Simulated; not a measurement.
# Mg: stress in a strained cell

Aim: deform Mg (equal xy, yz and zx engineering shear strains of -3 %) and compute stress, forces and field gradients with LAPW, PAW and all-electron datasets made for the crystal.

Method: DFT PBEsol, scalar-relativistic.

## Step 1: The starting structure

Symmetry: Im-3m, No. 229, cubic system. The conventional cell has a = 2.953 Å, b = 2.953 Å, c = 2.953 Å, α = 90.00°, β = 90.00°, γ = 90.00°. Around Mg (site symmetry m-3m) lie 8 Mg at 2.56 Å.

Structure file:

```
CELL_PARAMETERS angstrom
-1.47650 1.47650 1.47650
1.47650 -1.47650 1.47650
1.47650 1.47650 -1.47650
ATOMIC_POSITIONS crystal
Mg 0.00000 0.00000 0.00000
```

## Step 2: The deformed structure

Space group Im-3m before, R-3m after.

## Step 3: LAPW, all electrons

The input, input.yaml:

```yaml
crystal:
  lattice:
    - [-1.520795, 1.4765, 1.4765]
    - [1.4765, -1.520795, 1.4765]
    - [1.4765, 1.4765, -1.520795]
  atoms:
    - { symbol: Mg, position: [0.0, 0.0, 0.0] }
kpoints:
  mp_grid: { grid: [16, 16, 16] }
  band_path:
    path:
      - [0.0, 0.0, 0.0]
      - [0.0, 0.0, 0.5]
      - [-0.5, 0.5, 0.5]
      - [-0.7572253634, 0.2427746366, 0.2427746366]
      - [0.2427746366, 0.2427746366, 0.2427746366]
      - [0.0, 0.0, 0.0]
      - [-0.5, 0.0, 0.5]
    npoints: 5
scf:
  occupations: { method: fermi_dirac, width: 0.05 }
hamiltonian:
  xc: pbesol
  pseudopotentials: { kind: all_electron, lapw: { basis_error: 0.00025 } }
output:
  forces: true
  stress: true
  eigenvalues: true
```

Launch:

```console
dft run input.yaml --threads 1 --pin off --max-ram 3072MiB --backend cpu --events-out ev --progress --plain --runs-dir out
```

The program printed, shortened:

```text
LAPW: plane waves up to 8.215 Å⁻¹, error target 2.5e-4 eV per atom; small_component_spin mean_spin; Mg in spheres of 1.240 Å, 10 of its electrons in bands, Dirac shells []
[...]
Pseudopotentials: kind: all_electron
Pseudopotential: Mg, LAPW, valence charge 10, Koelling and Harmon's equation, gaussian nucleus
Functional definition: PBEsol
[...]
Crystal: 1 atoms, lattice volume = 12.867 Å³
Basis set: ecut = 257.11501590441804 eV, 135 PW (Γ), exchange–correlation at level 2
Bands: 9, of which v1, the nominal top of the filled ones, is band 5 counted from 1 (4 counted from 0)
Symmetry: 12 space group operations
Space group: R-3m (ITA 166), of the structure as read, at distance tolerance 2.3e-5 Å
k-points: 417 of 4096
[...]
SCF iter   1: F=—  HF=-5438.480184 eV  |F-HF|=—  |Δ(HF+E_count)|=         —  Δρ=1.57e-2  dr2=2.11e-2  ethr=2.10e-4  ⟨swp⟩=3.2  Hψ=29720  notcnv=0
[...]
SCF iter   5: F=-5438.461942 eV  HF=-5438.461942 eV  |F-HF|=2.90e-9  |Δ(HF+E_count)|=   3.37e-7  Δρ=2.33e-6  dr2=3.67e-10  ethr=1.41e-9  ⟨swp⟩=2.0  Hψ=9263  notcnv=0
[...]
NSCF: frozen V_eff on 31 k-points
SCF converged after 5 iterations
Free energy (F): -5438.461942 eV
[...]
E sigma→0 (E₀):  -5438.460876 eV
Entropy (-TS):   -0.002132 eV (-2.132 meV/atom)
Fermi energy:    11.371174 eV
[...]
--- Forces (eV/Å), atoms counted from 1 ---
  atom   1  Mg    -0.00000000     0.00000000    -0.00000000
[...]
--- Stress (GPa, compression-positive) ---
       60.387862       4.070604       4.070604
        4.070604      60.387862       4.070604
        4.070604       4.070604      60.387862
  P = ⅓ Tr σ = 60.3879 GPa (603.879 kbar)
--- Band table (eV; the first three rows and the last of 417) ---
  k-point 0: bands = ["-63.9026", "-30.7109", "-30.7109", "-30.7014", "1.5595", "28.3782", "28.7018", "28.7018", "31.9235"]
[...]
```

Run time: 17 s. Hardware: 1 thread of Arm Neoverse V1, shared host; peak memory 0.38 GiB.

Read from it: pressure 60.39 GPa; no gap.

## Step 4: PAW with frozen cores

The input, input.yaml:

```yaml
crystal:
  lattice:
    - [-1.520795, 1.4765, 1.4765]
    - [1.4765, -1.520795, 1.4765]
    - [1.4765, 1.4765, -1.520795]
  atoms:
    - { symbol: Mg, position: [0.0, 0.0, 0.0] }
kpoints:
  mp_grid: { grid: [16, 16, 16] }
scf:
  occupations: { method: fermi_dirac, width: 0.05 }
hamiltonian:
  xc: pbesol
  pseudopotentials: { kind: paw }
output:
  forces: true
  stress: true
  eigenvalues: true
  efg: { contact_densities: true }
```

Launch:

```console
dft run input.yaml --threads 1 --pin off --max-ram 3072MiB --backend cpu --events-out ev --progress --plain --runs-dir out
```

The program printed, shortened:

```text
[...]
Pseudopotentials: kind: paw
Pseudopotential: Mg, paw, valence charge 10, recommended cutoff 420 eV (normal)
[... 1 set-up line as earlier in the session ...]
[...]
Crystal: 1 atoms, lattice volume = 12.867 Å³
Basis set: ecut = 420 eV, 243 PW (Γ), exchange–correlation on 36×36×36 points (8 copies of the dense FFT grid, shifted against one another)
Bands: 9, of which v1, the nominal top of the filled ones, is band 5 counted from 1 (4 counted from 0)
[... 2 set-up lines as earlier in the session ...]
k-points: 417 of 4096
[...]
SCF iter   1: F=—  HF=-1910.866202 eV  |F-HF|=—  |Δ(HF+E_count)|=         —  Δρ=3.46e-3  dr2=5.65e-4  ethr=1.77e-3  ⟨swp⟩=5.2  Hψ=25965  notcnv=0
[...]
SCF iter   6: F=-1910.865416 eV  HF=-1910.865416 eV  |F-HF|=1.82e-12  |Δ(HF+E_count)|=  2.24e-10  Δρ=1.58e-7  dr2=1.13e-12  ethr=1.70e-12  ⟨swp⟩=1.1  Hψ=11397  notcnv=0
[...]
SCF converged after 6 iterations
Free energy (F): -1910.865416 eV
[...]
E sigma→0 (E₀):  -1910.864347 eV
Entropy (-TS):   -0.002138 eV (-2.138 meV/atom)
Fermi energy:    11.838867 eV
[...]
--- Forces (eV/Å), atoms counted from 1 ---
  atom   1  Mg     0.00000000     0.00000000     0.00000000
[...]
--- Stress (GPa, compression-positive) ---
       60.391026       4.070776       4.070776
        4.070776      60.391026       4.070776
        4.070776       4.070776      60.391026
  P = ⅓ Tr σ = 60.3910 GPa (603.910 kbar)
--- PAW observables at the nuclei: V_zz in 10²¹ V/m², potentials from the cell's mean, atoms counted from 1 ---
  atom   1  Mg V_zz =    +0.062891   η = 0.0000   by run symmetry: allowed
            electrostatic potential = -1105.450202 V   contact ρ = 7768.209847 e/Å³
--- Band table (eV; the first three rows and the last of 417) ---
  k-point 0: bands = ["-63.3863", "-30.1850", "-30.1850", "-30.1761", "2.0259", "28.8829", "29.2052", "29.2052", "32.4215"]
[...]
```

It took 4.1 s on 1 thread of Arm Neoverse V1, shared host; peak memory 0.31 GiB.

In short: pressure 60.39 GPa; no gap; Vzz Mg 0.06 (η = 0.00) (10²¹ V/m²).

## Step 5: All-electron PAW on datasets made for the crystal

input.yaml, as its differences from that of step 4:

```diff
@@ -13,3 +13,3 @@
   xc: pbesol
-  pseudopotentials: { kind: paw }
+  pseudopotentials: { kind: all_electron, datasets: crystal }
 output:
```

Launch:

```console
dft run input.yaml --threads 1 --pin off --max-ram 3072MiB --backend cpu --events-out ev --progress --plain --runs-dir out
```

The program printed, shortened:

```text
[...]
[... 1 set-up line as earlier in the session ...]
Pseudopotential: Mg, paw, valence charge 10, recommended cutoff 160 eV (normal), Koelling and Harmon's equation, gaussian nucleus
[... 1 set-up line as earlier in the session ...]
[...]
Crystal: 1 atoms, lattice volume = 12.867 Å³
Basis set: ecut = 160 eV, 55 PW (Γ), exchange–correlation on 24×24×24 points (8 copies of the dense FFT grid, shifted against one another)
Bands: 5, of which v1, the nominal top of the filled ones, is band 1 counted from 1 (0 counted from 0)
[... 2 set-up lines as earlier in the session ...]
k-points: 417 of 4096
[...]
SCF iter   1: F=—  HF=-5438.461946 eV  |F-HF|=—  |Δ(HF+E_count)|=         —  Δρ=2.16e-2  dr2=5.88e-2  ethr=2.88e-3  ⟨swp⟩=3.1  Hψ=13237  notcnv=0
[...]
Fermi energy:    11.371220 eV
[...]
  The terms above E_closure are by the made datasets' own strengths, without shells solved beside the bands.
--- Forces (eV/Å), atoms counted from 1 ---
  atom   1  Mg     0.00000000     0.00000000     0.00000000
[...]
--- Stress (GPa, compression-positive) ---
       60.388744       4.070491       4.070491
        4.070491      60.388744       4.070491
        4.070491       4.070491      60.388744
  P = ⅓ Tr σ = 60.3887 GPa (603.887 kbar)
  It holds what live shells' own plane waves past their cutoff add
--- PAW observables at the nuclei: V_zz in 10²¹ V/m², potentials from the cell's mean, atoms counted from 1 ---
  atom   1  Mg V_zz =    +0.040417   η = 0.0000   by run symmetry: allowed
            electrostatic potential = -1104.323397 V   contact ρ = 7772.443855 e/Å³
--- Band table (eV; the first three rows and the last of 417) ---
  k-point 0: bands = ["1.5595", "28.3785", "28.7022"]
[...]
```

Run time: 5.5 s. Hardware: 1 thread of Arm Neoverse V1, shared host; peak memory 0.29 GiB.

Read from it: pressure 60.39 GPa; no gap; Vzz Mg 0.04 (η = 0.00) (10²¹ V/m²).

## Step 6: Stress and forces compared

Stress (GPa, compression positive):

```tsv
method	xx	yy	zz	yz	xz	xy
LAPW	60.39	60.39	60.39	4.07	4.07	4.07
PAW	60.39	60.39	60.39	4.07	4.07	4.07
crystal datasets	60.39	60.39	60.39	4.07	4.07	4.07
```

| method | pressure (GPa) | Vzz Mg (10²¹ V/m²) | SCF cycles, all passes |
| --- | --- | --- | --- |
| LAPW | 60.39 | – | 5 |
| PAW | 60.39 | 0.06 | 6 |
| crystal datasets | 60.39 | 0.04 | 6 |

## Step 7: What came out

```
                                 quantity                                              value
                                 pressure  LAPW 60.39, PAW 60.39, crystal datasets 60.39 GPa
largest shear or deviatoric stress (LAPW)                                           4.07 GPa
```

The largest part of the stress beyond the pressure is 4.07 GPa in size. No run of the undeformed cell stands beside it, so the pressure holds what the given cell had before the change. PAW: stress within 0.01 GPa of LAPW. Crystal datasets: stress within 0.01 GPa of LAPW.
